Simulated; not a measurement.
# LuNi2B2C (I4/mmm): probes of nuclei, edges and cores

Aim: for LuNi2B2C (I4/mmm) in the cell below, make these runs: field gradients and densities at the nuclei; the cell as listed in the source, atoms relaxed.

Computed with an electronic-structure code (DFT PBE, scalar-relativistic, plane waves, PAW, unless a step's input says otherwise).

**What is known from experiment.**

LuNi₂B₂C: measured superconducting, electronic and phonon properties

Q: Which phase is meant?
A: The tetragonal nickel borocarbide, space group I4/mmm, a filled variant of the ThCr₂Si₂ type.

Q: At what temperature does it become superconducting?
A: Films about 200 nm thick, grown by pulsed laser deposition, have resistively measured transitions that hardly depend on the substrate orientation: 15.8 K for MgO(110), 15.6 K for MgO(100) [3]. Another epitaxial film, c-axis oriented, has 15.9 K [2]. Annealed single crystals reach up to 16.7 K, a value quoted from earlier work [3].

Q: What is the electronic specific heat?
A: The Sommerfeld coefficient of an annealed polycrystal is 20.6 ± 0.2 mJ/mol K², from normal-state data at 9 T extrapolated to zero temperature [1]. It includes the electron–phonon mass enhancement, so it lies above the value that a bare band density of states would give.

Q: What is known of the phonons?
A: Point-contact spectra of the electron–phonon interaction, taken along c on an epitaxial film with superconductivity suppressed by a magnetic field, show a pronounced maximum at 8.5 ± 0.4 meV and a shallow one at 15.8 ± 0.6 meV [2]. These are features of a coupling-weighted spectrum, not frequencies of single zone-centre modes.

Sources

[1] "Superconducting properties of Y_xLu_(1-x)Ni2B2C and La3Ni2B2N3: A comparison between experiment and Eliashberg theory" (1999, arXiv:cond-mat/9911305)
[2] "Point-contact study of the LuNi2B2C borocarbide superconducting film" (2010, arXiv:1007.1406)
[3] "Texture and morphology of epitaxially grown LuNi2B2C thin films on single crystalline MgO substrates of different orientation" (2010, arXiv:1002.3594)

The runs below aren't set against these values.

**1. Starting point**

It takes space group I4/mmm (No. 139, tetragonal). Conventional cell: a = 3.469 Å, b = 3.469 Å, c = 10.570 Å, α = 90.00°, β = 90.00°, γ = 90.00°. Around Lu (site symmetry 4/mmm) lie 4 C at 2.45 Å. Ni (site symmetry -4m2) is surrounded by 4 B at 2.08 Å. B (site symmetry 4mm) is surrounded by 1 C at 1.49 Å and 4 Ni at 2.08 Å. C (site symmetry 4/mmm) has 2 B at 1.49 Å as nearest neighbours.

As a file:

```
CELL_PARAMETERS angstrom
-1.73433 1.73433 5.28486
1.73433 -1.73433 5.28486
1.73433 1.73433 -5.28486
ATOMIC_POSITIONS crystal
Lu 0.00000 0.00000 0.00000
Ni 0.75000 0.25000 0.50000
Ni 0.25000 0.75000 0.50000
B 0.35889 0.35889 0.00000
B 0.64111 0.64111 0.00000
C 0.50000 0.50000 0.00000
```

This cell comes from an earlier session at PBE: 10.598 Å³/atom at -0.01 GPa, on a 16×16×16 mesh.

**2. Field gradients and densities at the nuclei**

input.yaml reads:

```yaml
crystal:
  lattice:
    - [-1.7343327614, 1.7343327614, 5.2848598112]
    - [1.7343327614, -1.7343327614, 5.2848598112]
    - [1.7343327614, 1.7343327614, -5.2848598112]
  atoms:
    - { symbol: Lu, position: [0.0, 0.0, 0.0] }
    - { symbol: Ni, position: [0.75, 0.25, 0.5] }
    - { symbol: Ni, position: [0.25, 0.75, 0.5] }
    - { symbol: B, position: [0.3588908735, 0.3588908735, 0.0] }
    - { symbol: B, position: [0.6411091265, 0.6411091265, 0.0] }
    - { symbol: C, position: [0.5, 0.5, 0.0] }
basis:
  ecutwfc: 420
  ecutrho_ratio: 4
kpoints:
  mp_grid: { grid: [16, 16, 16] }
hamiltonian:
  xc: pbe
scf:
  occupations: { method: gaussian, width: 0.05 }
output:
  forces: true
  stress: true
  eigenvalues: true
  efg:
    contact_densities: true
    quadrupole_moments_barn: { B: 0.04059, Lu: 3.49, Ni: 0.162 }
```

Run with:

```bash
dft run input.yaml --threads 2 --pin off --max-ram 5120MiB --backend cpu --events-out ev --progress --plain --runs-dir out
```

The program printed:

```text
Warning: RAYON_NUM_THREADS=2 ignored (pool sized by the plan → 2); use --threads N
basis.fft_grid_basis auto: the FFT boxes are laid along the combinations [[1, 0, 1], [0, 1, 1], [0, 0, 1]] of the cell's own vectors, 3.469, 3.469 and 5.826 Å long. The dense box has 24×24×40 points. Along the cell's own vectors, as sized, it would have 40×40×40, 2.78 times as many. Of the 16 symmetry operations that the crystal satisfies within crystal.symmetry.tolerance (time reversal apart; of a slab, those that keep its plane) the dense box along the cell's own vectors carries 16, and the one as laid loses 12 of those. basis.fft_grid_basis: typed keeps the cell's own vectors: state it where this run's energies or levels are differenced outside the engine with another run's, or held beside a run that keeps those vectors.
Lu: output.efg is read without spin–orbit coupling, which moves field gradients at and beside such atoms by some per cent and up to a factor of two; PAW files take it under magnetization.noncollinear and magnetization.spin_orbit
Engine: dft, aarch64-unknown-linux-gnu
Pseudopotentials: kind: paw
Pseudopotential: Lu, paw, valence charge 25, recommended cutoff 420 eV (normal), Lu.paw
Pseudopotential: Ni, paw, valence charge 18, recommended cutoff 420 eV (normal), Ni.paw
Pseudopotential: B, paw, valence charge 3, recommended cutoff 420 eV (normal), B.paw
Pseudopotential: C, paw, valence charge 4, recommended cutoff 420 eV (normal), C.paw
Functional definition: PBE
  parameter kappa = 0.804
  parameter beta = 0.06672455060314922
  exchange = pbe_x(kappa = kappa, mu = beta*pi^2/3)
  correlation = pbe_c(beta = beta)
Crystal: 6 atoms, lattice volume = 63.586 Å³
Basis set: ecut = 420 eV, 1225 PW (Γ), FFT grids on a1+a3, a2+a3, a3, exchange–correlation on 48×48×80 points (8 copies of the dense FFT grid, shifted against one another)
Bands: 43, of which v1, the nominal top of the filled ones, is band 36 counted from 1 (35 counted from 0)
Symmetry: 16 space group operations
Space group: I4/mmm (ITA 139), of the structure as read, at distance tolerance 4.0e-5 Å
k-points: 349 of 4096
Non-local potential: Lu, projectors of the file, l = 0: 3, l = 1: 2, l = 2: 2, l = 3: 3
Non-local potential: Ni, projectors of the file, l = 0: 3, l = 1: 2, l = 2: 3, l = 3: 1
Non-local potential: B, projectors of the file, l = 0: 2, l = 1: 2, l = 2: 1
Non-local potential: C, projectors of the file, l = 0: 2, l = 1: 2, l = 2: 1
PAW form: soft (Blöchl's): semilocal exchange-correlation on the pseudo side does not see the compensation charge
PAW one-centre angular grid: Lu, 590 points (default); XC on 64 Gauss nodes
PAW one-centre angular grid: Ni, 590 points (default); XC on 64 Gauss nodes
PAW one-centre angular grid: B, 110 points (default); XC on 64 Gauss nodes
PAW one-centre angular grid: C, 110 points (default); XC on 64 Gauss nodes
Initial density: superposition of atomic densities (neutral atoms: chi_scale 0, normalization atom), corrected by the library's trained network
Initial wavefunctions: pseudopotential atomic-orbital guess
Functional: x = pbe(κ = 0.804, μ = 0.2195149727645171), c = pbe(β = 0.06672455060314922)
SCF iter   1: F=—  HF=-26977.610907 eV  |F-HF|=—  |Δ(HF+E_count)|=         —  Δρ=2.28e-3  dr2=3.87e-3  ethr=1.77e-3  ⟨swp⟩=6.0  Hψ=67198  notcnv=0  defer=27
preconditioner: auto → Kerker (q_TF=auto, 2.779 Å⁻¹)  [metal: Δε(μ)=0.001 eV  Ē_g=10.533 eV  σ=0.050 eV  W_gap=0.01  n_scr=24 (ndim 8)  ℏωp=33.9 eV  f_vac=0.000  D(μ)=3.89/eV (n_scr^D=32)]
SCF iter   2: F=—  HF=-26977.607917 eV  |F-HF|=—  |Δ(HF+E_count)|=   2.99e-3  Δρ=1.43e-3  dr2=2.06e-3  ethr=5.45e-6  ⟨swp⟩=2.8  Hψ=33505  notcnv=0  defer=378
SCF iter   3: F=—  HF=-26977.607811 eV  |F-HF|=—  |Δ(HF+E_count)|=   1.06e-4  Δρ=2.85e-4  dr2=1.25e-4  ethr=2.91e-6  ⟨swp⟩=2.0  Hψ=21951  notcnv=0  defer=378
SCF iter   4: F=—  HF=-26977.607817 eV  |F-HF|=—  |Δ(HF+E_count)|=   5.91e-6  Δρ=2.21e-4  dr2=4.80e-5  ethr=1.77e-7  ⟨swp⟩=3.0  Hψ=27578  notcnv=0  defer=378
SCF iter   5: F=—  HF=-26977.607807 eV  |F-HF|=—  |Δ(HF+E_count)|=   1.04e-5  Δρ=1.19e-4  dr2=1.14e-5  ethr=6.76e-8  ⟨swp⟩=3.0  Hψ=27145  notcnv=0  defer=378
SCF iter   6: F=—  HF=-26977.607801 eV  |F-HF|=—  |Δ(HF+E_count)|=   5.77e-6  Δρ=5.20e-5  dr2=2.72e-6  ethr=1.61e-8  ⟨swp⟩=2.3  Hψ=26157  notcnv=0  defer=378
SCF iter   7: F=—  HF=-26977.607800 eV  |F-HF|=—  |Δ(HF+E_count)|=   4.01e-7  Δρ=1.69e-5  dr2=1.88e-7  ethr=3.83e-9  ⟨swp⟩=2.2  Hψ=23301  notcnv=0  defer=378
SCF iter   8: F=-26977.607800 eV  HF=-26977.607800 eV  |F-HF|=6.75e-9  |Δ(HF+E_count)|=   1.20e-8  Δρ=5.07e-6  dr2=1.47e-8  ethr=1.41e-10  ⟨swp⟩=11.0  Hψ=91210  notcnv=0
SCF 1 converged in 8 iterations: F = -26977.607800 eV  dr2 = 1.47e-8
SCF converged after 8 iterations
Free energy (F): -26977.607800 eV
Harris-Foulkes:  -26977.607800 eV  (|F-HF|=6.75e-9)
Internal energy: -26977.602903 eV  (E = F + TS)
E sigma→0 (E₀):  -26977.605352 eV
Entropy (-TS):   -0.004898 eV (-0.816 meV/atom)
Fermi energy:    16.204187 eV
--- Per-component energies (eV) ---
  E_band       = -511.906265
  E_kinetic    = 1176.093202
  E_local      = -14495.168820  (includes V_loc(G=0)·N_el)
  E_nonlocal   = 1890.042260
  E_hartree    = 6118.844868
  E_xc         = -504.313763
  E_vxc        = -618.499464  (∫ρ·V_xc dr)
  E_paw        = -10885.416231  (= ΣΔE_a)
  E_vpaw       = -702.072313  (= ΣTr[D̂ρ^β])
  E_aug_tail   = 0.000958  (compensation charges beyond the density's cutoff)
  E_ewald      = -10277.685376
  E_smearing   = -0.004898  (= −TS)
  E_closure    = 0.000000  (closes the sum)
  Σ components = -26977.607800   (vs F -26977.607800, Δ=0.00e0)
--- Forces (eV/Å), atoms counted from 1 ---
  atom   1  Lu    -0.00000000     0.00000000     0.00000000
  atom   2  Ni     0.00000000     0.00000000     0.00000000
  atom   3  Ni     0.00000000    -0.00000000     0.00000000
  atom   4  B      0.00000000     0.00000000    -0.00365294
  atom   5  B      0.00000000     0.00000000     0.00365294
  atom   6  C     -0.00000000     0.00000000     0.00000000
  max |Σ_I F_I| component: 4.34e-19 eV/Å
--- Stress (GPa, compression-positive) ---
       -0.019644       0.000000      -0.000000
        0.000000      -0.019644       0.000000
        0.000000       0.000000       0.016320
  P = ⅓ Tr σ = -0.0077 GPa (-0.077 kbar)
--- PAW observables at the nuclei: V_zz in 10²¹ V/m², potentials from the cell's mean, atoms counted from 1 ---
  atom   1  Lu V_zz =   +14.056579   η = 0.0000   by run symmetry: allowed   C_q = +1186.2041 MHz
            electrostatic potential = -13871.244645 V   contact ρ = 6964816.170895 e/Å³
  atom   2  Ni V_zz =    +1.899760   η = 0.0000   by run symmetry: allowed   C_q = +7.4416 MHz
            electrostatic potential = -3574.161102 V   contact ρ = 130409.448336 e/Å³
  atom   3  Ni V_zz =    +1.899760   η = 0.0000   by run symmetry: allowed   C_q = +7.4416 MHz
            electrostatic potential = -3574.161102 V   contact ρ = 130409.448336 e/Å³
  atom   4  B  V_zz =    -1.387865   η = 0.0000   by run symmetry: allowed   C_q = -1.3621 MHz
            electrostatic potential = -332.446605 V   contact ρ = 486.786385 e/Å³
  atom   5  B  V_zz =    -1.387865   η = 0.0000   by run symmetry: allowed   C_q = -1.3621 MHz
            electrostatic potential = -332.446605 V   contact ρ = 486.786385 e/Å³
  atom   6  C  V_zz =    -1.989224   η = 0.0000   by run symmetry: allowed
            electrostatic potential = -423.601723 V   contact ρ = 868.387811 e/Å³
--- Band table (eV; the first three rows and the last of 349) ---
  k-point 0: bands = ["-87.5115", "-87.4839", "-47.9796", "-47.9796", "-47.8558", "-47.8558", "-47.8540", "-47.8267", "-39.7899", "-10.5342", "-10.4281", "-10.4281", "2.1448", "7.2020", "7.2260", "10.7738", "11.1497", "11.1497", "11.3865", "11.4131", "11.4131", "11.4431", "11.4607", "12.0683", "12.0683", "12.4720", "13.3365", "13.9244", "13.9244", "14.4087", "15.0591", "15.0591", "15.0797", "15.5884", "15.5884", "15.7480", "15.8264", "16.0246", "20.3079", "20.3850", "20.5705", "22.3683", "22.3683"]
  k-point 1: bands = ["-87.5110", "-87.4844", "-47.9801", "-47.9744", "-47.8611", "-47.8553", "-47.8534", "-47.8272", "-39.7891", "-10.5314", "-10.4418", "-10.4382", "2.2289", "7.2250", "7.2840", "10.8127", "11.1002", "11.1583", "11.3864", "11.4134", "11.4138", "11.4392", "11.4587", "11.9515", "12.0494", "12.5240", "13.3677", "13.7869", "13.9064", "14.3955", "14.7187", "14.7464", "15.0513", "15.2352", "15.3514", "16.0048", "16.2692", "16.3815", "20.2989", "20.5126", "21.0816", "21.7450", "22.3382"]
  k-point 2: bands = ["-87.5095", "-87.4859", "-47.9818", "-47.9598", "-47.8763", "-47.8540", "-47.8519", "-47.8287", "-39.7869", "-10.5235", "-10.4789", "-10.4668", "2.4576", "7.2291", "7.5167", "10.9188", "10.9270", "11.1839", "11.3859", "11.4140", "11.4176", "11.4275", "11.4573", "11.7304", "11.9913", "12.6303", "13.3614", "13.4166", "13.8181", "14.2112", "14.3657", "14.3862", "14.8531", "14.9357", "15.0580", "16.1870", "16.5461", "17.3828", "20.2337", "20.6945", "21.1713", "22.2563", "22.2572"]
  k-point 348: bands = ["-87.5115", "-87.4839", "-47.9796", "-47.9796", "-47.8557", "-47.8557", "-47.8540", "-47.8267", "-39.7898", "-10.5395", "-10.4280", "-10.4280", "2.3541", "5.6140", "9.7215", "10.1899", "11.2104", "11.2104", "11.3988", "11.4383", "11.4383", "11.4387", "11.5206", "12.1646", "12.1646", "12.4822", "13.0760", "13.0760", "13.4486", "13.9282", "14.1238", "14.8503", "14.8503", "15.0815", "15.7480", "16.5804", "18.7240", "18.7240", "18.7610", "18.7610", "20.3310", "20.5365", "20.8753"]
```

Wall time 25 s (2 threads of Arm Neoverse V2, shared host); peak memory 0.95 GiB.

Read off: volume 10.598 Å³/atom, pressure -0.01 GPa, metallic.

```csv
site,Vzz (10²¹ V/m²),η,isotope,CQ (MHz)
Lu1,14.057,0.00,175Lu,1186.20
Ni2,1.900,0.00,61Ni,7.44
Ni3,1.900,0.00,61Ni,7.44
B4,-1.388,0.00,11B,-1.36
B5,-1.388,0.00,11B,-1.36
C6,-1.989,0.00,-,-
```

(Continued in part 2 of 2.)
